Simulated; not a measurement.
# C₂H₆AlCl₃O: reading failed and doubtful runs

3 inputs were typed for C₂H₆AlCl₃O. Each is run as it stands; the log then has to tell whether the result can be used.

Computed with an electronic-structure code, Gaussian basis. Level: the settings change from run to run.

## Step 1: The molecule

An earlier PBE0-D4 in a triple-zeta def2 set relaxation fixed the geometry.

SMILES `C[O+](C)[Al-]([Cl])([Cl])[Cl]`, 13 atoms, charge 0, spin multiplicity 1.

Atoms are counted from 1 here; the program's logs count them from 0.

Bond lengths: C1–O2 1.436 Å, C1–H8 1.091 Å, C1–H9 1.092 Å, C1–H10 1.087 Å, O2–C3 1.436 Å, O2–Al4 1.916 Å, C3–H11 1.091 Å, C3–H12 1.092 Å, C3–H13 1.087 Å, Al4–Cl5 2.107 Å, Al4–Cl6 2.107 Å, Al4–Cl7 2.114 Å. Angles: O2–C1–H8 108.3°, O2–C1–H9 109.6°, O2–C1–H10 107.2°, H8–C1–H9 110.8°, H8–C1–H10 110.4°, H9–C1–H10 110.5°, C1–O2–C3 112.4°, C1–O2–Al4 118.3°, C3–O2–Al4 118.3°, O2–C3–H11 108.3°, O2–C3–H12 109.6°, O2–C3–H13 107.2°, H11–C3–H12 110.8°, H11–C3–H13 110.4°, H12–C3–H13 110.5°, O2–Al4–Cl5 102.6°, O2–Al4–Cl6 102.6°, O2–Al4–Cl7 100.4° and more.

## Step 2: Input 1

Contents of in.yaml:

```yaml
crystal:
  periodic: [false, false, false]
  atoms:
    - {symbol: C, position_ang: [0.131983, 0.919136, 3.135463]}
    - {symbol: O, position_ang: [-0.716788, -0.181588, 0.297423]}
    - {symbol: C, position_ang: [-0.137123, -3.272243, -0.016016]}
    - {symbol: Al, position_ang: [-0.161658, 2.307454, -3.059551]}
    - {symbol: Cl, position_ang: [-2.433937, 0.030360, -6.397435]}
    - {symbol: Cl, position_ang: [-2.034518, 6.314460, -1.671676]}
    - {symbol: Cl, position_ang: [4.477468, 2.259151, -3.387343]}
    - {symbol: H, position_ang: [-1.062829, -0.314392, 4.810757]}
    - {symbol: H, position_ang: [2.503822, 0.667872, 3.419593]}
    - {symbol: H, position_ang: [-0.480180, 3.230048, 3.207648]}
    - {symbol: H, position_ang: [-1.327656, -4.441260, 1.707878]}
    - {symbol: H, position_ang: [2.225349, -3.669614, 0.158133]}
    - {symbol: H, position_ang: [-0.939713, -3.925284, -2.172314]}
basis:
  gaussian: {orbitals: "6-31++G**"}
magnetization: {spin_polarized: true, initial_magnetization: 0}
hamiltonian: {xc: {name: revPBE}, dispersion: d3bj}
```

The run is started by

```bash
> dft run in.yaml --threads 4 --pin off --events-out ev --progress --plain --max-ram 11315MiB
```

The log of the run:

```text
Functional definition: revPBE
  name "revPBE"
  cite "Zhang & Yang, Phys. Rev. Lett. 80, 890 (1998) doi:10.1103/PhysRevLett.80.890"
  cite "Perdew, Burke & Ernzerhof, Phys. Rev. Lett. 77, 3865 (1996) doi:10.1103/PhysRevLett.77.3865"
  parameter kappa = 1.245
  parameter beta = 0.06672455060314922
  exchange = pbe_x(kappa = kappa, mu = beta*pi^2/3)
  correlation = pbe_c(beta = beta)
1869 factors; their error is unknown
mean field evaluation 1: about -48279.5761 eV, gradient 7.3e1 eV
mean field evaluation 2: about -46833.2825 eV, gradient 2.1e2 eV
mean field evaluation 4: about -47465.5411 eV, gradient 2.1e2 eV
mean field evaluation 8: about -48328.5170 eV, gradient 2.1e1 eV
mean field evaluation 16: about -48333.6701 eV, gradient 2.4e-1 eV
mean field evaluation 32: about -48336.6216 eV, gradient 6.7e-1 eV
mean field evaluation 64: about -48336.6908 eV, gradient 8.3e-4 eV
mean field evaluation 96: about -48333.4974 eV, gradient 4.9e0 eV
mean field evaluation 128: about -48336.3060 eV, gradient 3.9e-2 eV
Error: SIGTERM received: run cancelled behind 152 evaluations of the mean field
```

Run time: 91 s. Hardware: 4 threads of Arm Neoverse V2, shared host.

What is wrong: The run hit its time limit. The geometry is stretched to more than twice its size. The shortest distance is 2.39 Å (C3–H13), against 1.09 Å in the relaxed molecule. Fix: use the relaxed coordinates.

## Step 3: Input 2

Contents of in.yaml:

```yaml
crystal:
  periodic: [false, false, false]
  atoms:
    - {symbol: C, position_ang: [0.067192, 0.467924, 1.596236]}
    - {symbol: O, position_ang: [-0.364910, -0.092445, 0.151415]}
    - {symbol: C, position_ang: [-0.069808, -1.665869, -0.008154]}
    - {symbol: Al, position_ang: [-0.082298, 1.174704, -1.557590]}
    - {symbol: Cl, position_ang: [-1.239095, 0.015456, -3.256876]}
    - {symbol: Cl, position_ang: [-1.035755, 3.214634, -0.851035]}
    - {symbol: Cl, position_ang: [2.279438, 1.150113, -1.724466]}
    - {symbol: H, position_ang: [-0.541076, -0.160054, 2.449113]}
    - {symbol: H, position_ang: [1.274673, 0.340007, 1.740884]}
    - {symbol: H, position_ang: [-0.244455, 1.644388, 1.632985]}
    - {symbol: H, position_ang: [-0.675898, -2.261005, 0.869465]}
    - {symbol: H, position_ang: [1.132905, -1.868167, 0.080504]}
    - {symbol: H, position_ang: [-0.478399, -1.998326, -1.105905]}
basis:
  gaussian: {orbitals: def2-SVP}
total_charge: 3
magnetization: {spin_polarized: true, initial_magnetization: 1}
hamiltonian: {xc: {name: wB97X-V}, pseudopotentials: {relativity: scalar}}
```

Same command.

The log of the run:

```text
Functional definition: wB97X-V
  name "wB97X-V"
  cite "Mardirossian & Head-Gordon, Phys. Chem. Chem. Phys. 16, 9904 (2014) doi:10.1039/C3CP54374A"
  cite "Becke, J. Chem. Phys. 107, 8554 (1997) doi:10.1063/1.475007"
  cite "Vydrov & Van Voorhis, J. Chem. Phys. 133, 244103 (2010) doi:10.1063/1.3521275"
  parameter omega = 0.3/bohr
  parameter cx = 0.167
  parameter cx1 = 0.603
  parameter cx2 = 1.194
  parameter css0 = 0.556
  parameter css1 = -0.257
  parameter cos0 = 1.219
  parameter cos1 = -1.850
  parameter b = 6.0
  parameter c = 0.01
  exchange = spin_sum(e_x_unif_sr(omega)*poly(b97_u_x, 1 - cx, cx1, cx2)) + cx*exact_x_sr(omega) + exact_x_lr(omega)
  correlation = spin_sum(e_c_pw_same_spin*poly(b97_u_same, css0, css1))
      + integral(e_c_pw_opposite_spin*poly(b97_u_opposite, cos0, cos1)) + vv10(b, c)
1371 factors; integrals over basis functions are off by at most 1.3e-3 eV
360 factors; integrals over basis functions are off by at most 9.0e-6 eV
mean field evaluation 1: about -48410.4140 eV, gradient 5.7e1 eV
mean field evaluation 2: about -48302.1358 eV, gradient 1.4e2 eV
mean field evaluation 4: about -48418.0628 eV, gradient 3.1e1 eV
mean field evaluation 8: about -48429.2368 eV, gradient 9.8e0 eV
mean field evaluation 16: about -48430.9717 eV, gradient 5.4e-1 eV
mean field evaluation 32: about -48431.3747 eV, gradient 2.5e-1 eV
Error: SIGTERM received: run cancelled behind 56 evaluations of the mean field
```

It took 91 s on 4 threads of Arm Neoverse V2, shared host.

Diagnosis: Time ran out. The charge is far from anything that the molecule holds. The typed spin has to follow the charge. Its coordinates are also moved off the relaxed structure (shortest distance 1.22 Å, against 1.09 Å), and have to be restored too. It asks for charge +3; the species has 0. Fix: type the charge that the molecule really has.

## Step 4: Input 3

Contents of in.yaml:

```yaml
crystal:
  periodic: [false, false, false]
  atoms:
    - {symbol: C, position_ang: [0.005509, 0.466590, 1.246372]}
    - {symbol: O, position_ang: [-0.311778, -0.168918, 0.049299]}
    - {symbol: C, position_ang: [-0.055282, -1.561548, 0.161536]}
    - {symbol: Al, position_ang: [0.087691, 1.025162, -1.442344]}
    - {symbol: Cl, position_ang: [-0.830612, 0.010340, -2.834703]}
    - {symbol: Cl, position_ang: [-0.828497, 2.983650, -0.873836]}
    - {symbol: Cl, position_ang: [1.957177, 1.122992, -1.406837]}
    - {symbol: H, position_ang: [-0.517372, 0.060672, 2.195630]}
    - {symbol: H, position_ang: [1.226947, 0.397793, 1.615762]}
    - {symbol: H, position_ang: [-0.273557, 1.559041, 1.495055]}
    - {symbol: H, position_ang: [-0.708896, -1.959645, 0.767314]}
    - {symbol: H, position_ang: [0.996807, -1.690483, -0.022357]}
    - {symbol: H, position_ang: [-0.518602, -1.860629, -1.088407]}
basis:
  gaussian: {orbitals: 6-31G, final_grid: {core_spheres: 5, valence_spheres: 4, degree: 11}}
magnetization: {spin_polarized: true, initial_magnetization: 2}
hamiltonian: {xc: {name: PBE1PBE}}
scf: {lower_state_search: light}
```

The command is unchanged.

The log of the run:

```text
Error: YAML parse error: error: line 20 column 19: hamiltonian.xc: no functional is named "PBE1PBE"; the names, which are not case-sensitive, are SVWN5, SPW92, PBE, PBE0, PBEsol, revPBE, revPBE0, RPBE, rPW86-PBE, HSE06, wPBEh, LC-wPBE, HISS, HF, BLYP, B3LYP, B3LYP5, BHLYP, CAM-B3LYP, r2SCAN, r2SCANh, r2SCAN0, r2SCAN50, B97, wB97, wB97X, wB97X-V, B97M-V, wB97M-V, B2PLYP, B2GP-PLYP, PBE0-DH, PBE-QIDH
  --> <input>:20:19
   |
18 |   gaussian: {orbitals: 6-31G, final_grid: {core_spheres: 5, valence_spheres: 4, deg…
19 | magnetization: {spin_polarized: true, initial_magnetization: 2}
20 | hamiltonian: {xc: {name: PBE1PBE}}
   |                   ^ hamiltonian.xc: no functional is named "PBE1PBE"; the names, which are not case-sensitive, are SVWN5, SPW92, PBE, PBE0, PBEsol, revPBE, revPBE0, RPBE, rPW86-PBE, HSE06, wPBEh, LC-wPBE, HISS, HF, BLYP, B3LYP, B3LYP5, BHLYP, CAM-B3LYP, r2SCAN, r2SCANh, r2SCAN0, r2SCAN50, B97, wB97, wB97X, wB97X-V, B97M-V, wB97M-V, B2PLYP, B2GP-PLYP, PBE0-DH, PBE-QIDH
21 | scf: {lower_state_search: light}
   |
```

It took 0.05 s on 4 threads of Arm Neoverse V2, shared host.

Diagnosis: The program refused the input. The method's name isn't one that the program takes here. It also asks for charge 0 and multiplicity 3, another species or state than the molecule above. Its coordinates are also moved off the relaxed structure (shortest distance 0.98 Å, against 1.09 Å), and have to be restored too. Cure: name a functional that the program knows, and set charge and spin to those of the species named.

## Step 5: How the tries ended

| input | level | ended | cause | time |
| --- | --- | --- | --- | --- |
| 1 | revPBE/6-31++G** | timeout | the geometry is stretched to more than twice its size | 91 s |
| 2 | wB97X-V/def2-SVP | timeout | the charge is far from anything that the molecule holds | 91 s |
| 3 | PBE1PBE/6-31G | refused | the method's name isn't one that the program takes here | 0.05 s |

2 timeout, 1 refused. A refusal costs next to no computing time.
